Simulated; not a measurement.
# Bi: response to strain

Aim: deform Bi (equal xx and yy strain of -1 %) and compute stress, forces and field gradients with LAPW, PAW and all-electron datasets made for the crystal.

Program: an electronic-structure code. Level of theory: DFT PBE, scalar-relativistic. These are calculated values, not measurements.

### 1 The starting structure

The structure is monoclinic, space group C2/m (No. 12). The conventional cell has a = 6.673 Å, b = 6.111 Å, c = 3.300 Å, α = 90.00°, β = 110.41°, γ = 90.00°. Bi (site symmetry m) has 6 Bi at 3.15 to 3.31 Å as nearest neighbours.

Structure file:

```cif
data_structure
_symmetry_space_group_name_H-M 'C2/m'
_symmetry_Int_Tables_number 12
_cell_length_a 6.6726
_cell_length_b 6.1108
_cell_length_c 3.3001
_cell_angle_alpha 90.000
_cell_angle_beta 110.412
_cell_angle_gamma 90.000
_cell_volume 126.11
loop_
_atom_site_label
_atom_site_type_symbol
_atom_site_symmetry_multiplicity
_atom_site_Wyckoff_symbol
_atom_site_fract_x
_atom_site_fract_y
_atom_site_fract_z
_atom_site_occupancy
Bi1 Bi 4 i 0.75180 0.50000 0.14900 1
```

The file gives the conventional cell by its symmetry; the runs use the cell typed in the input.

Atoms are numbered in the order of the input: Bi1, Bi2.

### 2 The deformed structure

Space group C2/m before, C2/m after.

### 3 Full-potential LAPW

File input.yaml:

```yaml
crystal:
  lattice:
    - [3.3029172, -3.024846, 0.0]
    - [3.3029172, 3.024846, 0.0]
    - [-1.1394702, 0.0, 3.09291]
  atoms:
    - { symbol: Bi, position: [0.2518, 0.2518, 0.149] }
    - { symbol: Bi, position: [0.7482, 0.7482, 0.851] }
kpoints:
  mp_grid: { grid: [8, 8, 11] }
  band_path:
    path:
      - [0.0, 0.0, 0.0]
      - [-0.488136374, 0.488136374, 0.0]
      - [-0.511863626, -0.488136374, 0.0]
      - [-0.5, -0.5, 0.0]
      - [0.0, 0.0, 0.0]
      - [-0.5, -0.5, 0.5]
      - [-0.6768496899, -0.3231503101, 0.5]
      - [-0.3231503101, 0.3231503101, 0.5]
      - [0.0, 0.0, 0.5]
    npoints: 5
scf:
  occupations: { method: fermi_dirac, width: 0.05 }
hamiltonian:
  xc: pbe
  pseudopotentials: { kind: all_electron, lapw: { basis_error: 0.00025 } }
output:
  forces: true
  stress: true
  eigenvalues: true
```

On the command line:

```sh
dft run input.yaml --threads 1 --pin off --max-ram 3072MiB --backend cpu --events-out ev --progress --plain --runs-dir out
```

Log, cut to the lines that bear on the results:

```text
LAPW: plane waves up to 7.871 Å⁻¹, error target 2.5e-4 eV per atom; small_component_spin mean_spin; Bi in spheres of 1.563 Å, 37 of its electrons in bands, Dirac shells []
[...]
Pseudopotentials: kind: all_electron
Pseudopotential: Bi, LAPW, valence charge 37, Koelling and Harmon's equation, gaussian nucleus
Functional definition: PBE
[...]
Crystal: 2 atoms, lattice volume = 61.801 Å³
Basis set: ecut = 236.03164109523246 eV, 505 PW (Γ), exchange–correlation at level 2
Bands: 45, of which v1, the nominal top of the filled ones, is band 37 counted from 1 (36 counted from 0)
Symmetry: 4 space group operations
Space group: C2/m (ITA 12), of the structure as read, at distance tolerance 4.0e-5 Å
k-points: 201 of 704
[...]
SCF iter   1: F=—  HF=-1171411.767566 eV  |F-HF|=—  |Δ(HF+E_count)|=         —  Δρ=7.11e-3  dr2=2.41e-2  ethr=3.23e-5  ⟨swp⟩=3.1  Hψ=57345  notcnv=0
[...]
the basis was enlarged: its passes take 103.9 KiB over the memory plan, 1 of 1 planned eigensolver slots
[...]
SCF iter   7: F=-1171411.765375 eV  HF=-1171411.765375 eV  |F-HF|=3.49e-9  |Δ(HF+E_count)|=   1.05e-7  Δρ=3.05e-6  dr2=7.92e-9  ethr=1.01e-10  ⟨swp⟩=3.0  Hψ=26979  notcnv=0
[...]
NSCF: frozen V_eff on 41 k-points
SCF converged after 7 iterations
Free energy (F): -1171411.765375 eV
[...]
E sigma→0 (E₀):  -1171411.761448 eV
Entropy (-TS):   -0.007854 eV (-3.927 meV/atom)
Fermi energy:    15.909979 eV
[...]
--- Forces (eV/Å), atoms counted from 1 ---
  atom   1  Bi    -0.03327303    -0.00000000    -0.01903149
  atom   2  Bi     0.03327303     0.00000000     0.01903149
[...]
--- Stress (GPa, compression-positive) ---
        6.265884       0.000000       0.076873
        0.000000       4.823384      -0.000000
        0.076873      -0.000000       5.354547
  P = ⅓ Tr σ = 5.4813 GPa (54.813 kbar)
--- Band table (eV; the first three rows and the last of 201) ---
[...]
```

It took 94 s on 1 thread of Arm Neoverse V2, shared host; peak memory 0.91 GiB.

In short: pressure 5.48 GPa; no gap; largest force 0.038 eV/Å.

### 4 PAW with frozen cores

File input.yaml:

```yaml
crystal:
  lattice:
    - [3.3029172, -3.024846, 0.0]
    - [3.3029172, 3.024846, 0.0]
    - [-1.1394702, 0.0, 3.09291]
  atoms:
    - { symbol: Bi, position: [0.2518, 0.2518, 0.149] }
    - { symbol: Bi, position: [0.7482, 0.7482, 0.851] }
kpoints:
  mp_grid: { grid: [8, 8, 11] }
scf:
  occupations: { method: fermi_dirac, width: 0.05 }
hamiltonian:
  xc: pbe
  pseudopotentials: { kind: paw }
output:
  forces: true
  stress: true
  eigenvalues: true
  efg: { contact_densities: true }
```

On the command line:

```sh
dft run input.yaml --threads 1 --pin off --max-ram 3072MiB --backend cpu --events-out ev --progress --plain --runs-dir out
```

Log, cut to the lines that bear on the results:

```text
Bi: output.efg is read without spin–orbit coupling, which moves field gradients at and beside such atoms by some per cent and up to a factor of two; PAW files take it under magnetization.noncollinear and magnetization.spin_orbit
[...]
Pseudopotentials: kind: paw
Pseudopotential: Bi, paw, valence charge 15, recommended cutoff 420 eV (normal)
[... 1 set-up line as earlier in the session ...]
[...]
Crystal: 2 atoms, lattice volume = 61.801 Å³
Basis set: ecut = 420 eV, 1225 PW (Γ), exchange–correlation on 60×60×48 points (8 copies of the dense FFT grid, shifted against one another)
Bands: 19, of which v1, the nominal top of the filled ones, is band 15 counted from 1 (14 counted from 0)
[... 2 set-up lines as earlier in the session ...]
k-points: 201 of 704
[...]
  atom   1  Bi    -0.03354441    -0.00000000    -0.01936236
  atom   2  Bi     0.03354441     0.00000000     0.01936236
[...]
--- Stress (GPa, compression-positive) ---
        6.244086       0.000000       0.074620
        0.000000       4.803160       0.000000
        0.074620       0.000000       5.334529
  P = ⅓ Tr σ = 5.4606 GPa (54.606 kbar)
--- PAW observables at the nuclei: V_zz in 10²¹ V/m², potentials from the cell's mean, atoms counted from 1 ---
  atom   1  Bi V_zz =   -12.807897   η = 0.0149   by run symmetry: allowed
            electrostatic potential = -17833.228680 V   contact ρ = 17906394.016852 e/Å³
  atom   2  Bi V_zz =   -12.807897   η = 0.0149   by run symmetry: allowed
            electrostatic potential = -17833.228680 V   contact ρ = 17906394.016852 e/Å³
--- Band table (eV; the first three rows and the last of 201) ---
  k-point 0: bands = ["-11.3191", "-11.2449", "-11.1993", "-11.1925", "-11.0736", "-11.0327", "-11.0151", "-11.0108", "-10.9625", "-10.8483", "-1.9295", "2.8864", "8.4688", "8.6847", "14.4437", "15.3953", "15.8464", "15.9271", "16.3269"]
[...]
```

Run time: 12 s. Hardware: 1 thread of Arm Neoverse V2, shared host; peak memory 0.49 GiB.

Read from it: pressure 5.46 GPa; no gap; largest force 0.039 eV/Å; Vzz Bi1 -12.81 (η = 0.01) (10²¹ V/m²).

### 5 Datasets made for this crystal

input.yaml, as its differences from that of step 4:

```diff
@@ -14,3 +14,3 @@
   xc: pbe
-  pseudopotentials: { kind: paw }
+  pseudopotentials: { kind: all_electron, datasets: crystal }
 output:
```

On the command line:

```sh
dft run input.yaml --threads 1 --pin off --max-ram 3072MiB --backend cpu --events-out ev --progress --plain --runs-dir out
```

Log, cut to the lines that bear on the results:

```text
[...]
Bi: output.efg is read without spin–orbit coupling, which moves field gradients at and beside such atoms by some per cent and up to a factor of two; PAW files take it under magnetization.noncollinear and magnetization.spin_orbit
[...]
[... 1 set-up line as earlier in the session ...]
Pseudopotential: Bi, paw, valence charge 15, recommended cutoff 260 eV (normal), Koelling and Harmon's equation, gaussian nucleus
[... 1 set-up line as earlier in the session ...]
[...]
Crystal: 2 atoms, lattice volume = 61.801 Å³
Basis set: ecut = 260 eV, 585 PW (Γ), exchange–correlation on 48×48×36 points (8 copies of the dense FFT grid, shifted against one another)
Bands: 19, of which v1, the nominal top of the filled ones, is band 15 counted from 1 (14 counted from 0)
[... 2 set-up lines as earlier in the session ...]
k-points: 201 of 704
[...]
  atom   1  Bi    -0.03330505    -0.00000000    -0.01904411
  atom   2  Bi     0.03330505     0.00000000     0.01904411
[...]
--- Stress (GPa, compression-positive) ---
        6.265977       0.000000       0.076997
        0.000000       4.823526       0.000000
        0.076997       0.000000       5.354703
  P = ⅓ Tr σ = 5.4814 GPa (54.814 kbar)
--- PAW observables at the nuclei: V_zz in 10²¹ V/m², potentials from the cell's mean, atoms counted from 1 ---
  atom   1  Bi V_zz =   -12.846467   η = 0.0152   by run symmetry: allowed
            electrostatic potential = -17833.143230 V   contact ρ = 17893896.417415 e/Å³
  atom   2  Bi V_zz =   -12.846467   η = 0.0152   by run symmetry: allowed
            electrostatic potential = -17833.143230 V   contact ρ = 17893896.417415 e/Å³
--- Band table (eV; the first three rows and the last of 201) ---
  k-point 0: bands = ["-7.1746", "-7.0989", "-7.0534", "-7.0477", "-6.9270", "-6.8885", "-6.8686", "-6.8665", "-6.8179", "-6.7040", "2.2185", "7.0345", "12.6170", "12.8318", "18.5930", "19.5422", "19.9940"]
[...]
```

Wall time 19 s (1 thread of Arm Neoverse V2, shared host); peak memory 0.63 GiB.

This run gives: pressure 5.48 GPa; no gap; largest force 0.038 eV/Å; Vzz Bi1 -12.85 (η = 0.02) (10²¹ V/m²).

### 6 Side by side

Stress (GPa, compression positive):

```csv
method,xx,yy,zz,yz,xz,xy
LAPW,6.27,4.82,5.35,0.00,0.08,0.00
PAW,6.24,4.80,5.33,0.00,0.07,0.00
crystal datasets,6.27,4.82,5.35,0.00,0.08,0.00
```

Forces (eV/Å):

```
atom  LAPW x  LAPW y  LAPW z   PAW x  PAW y   PAW z  crystal datasets x  crystal datasets y  crystal datasets z
 Bi1  -0.033   0.000  -0.019  -0.034  0.000  -0.019              -0.033               0.000              -0.019
 Bi2   0.033   0.000   0.019   0.034  0.000   0.019               0.033               0.000               0.019
```

```
          method  pressure (GPa)  largest force (eV/Å)  Vzz Bi1 (10²¹ V/m²)  SCF cycles, all passes
            LAPW            5.48                 0.038                    –                       7
             PAW            5.46                 0.039               -12.81                       7
crystal datasets            5.48                 0.038               -12.85                       8
```

### 7 Summary of results

```
                                 quantity                                           value
                                 pressure  LAPW 5.48, PAW 5.46, crystal datasets 5.48 GPa
largest shear or deviatoric stress (LAPW)                                        0.78 GPa
```

The largest part of the stress beyond the pressure is 0.78 GPa in size, in the xx component; the atoms are carried along and not relaxed. No run of the undeformed cell stands beside it, so the pressure holds what the given cell had before the change. PAW: stress within 0.02 GPa of LAPW, forces within 1 meV/Å. Crystal datasets: stress within 0.01 GPa of LAPW, forces within 1 meV/Å. Spin-orbit coupling is left out, though the cell holds Bi; in elements this heavy it can shift bands and gaps by tenths of an eV.
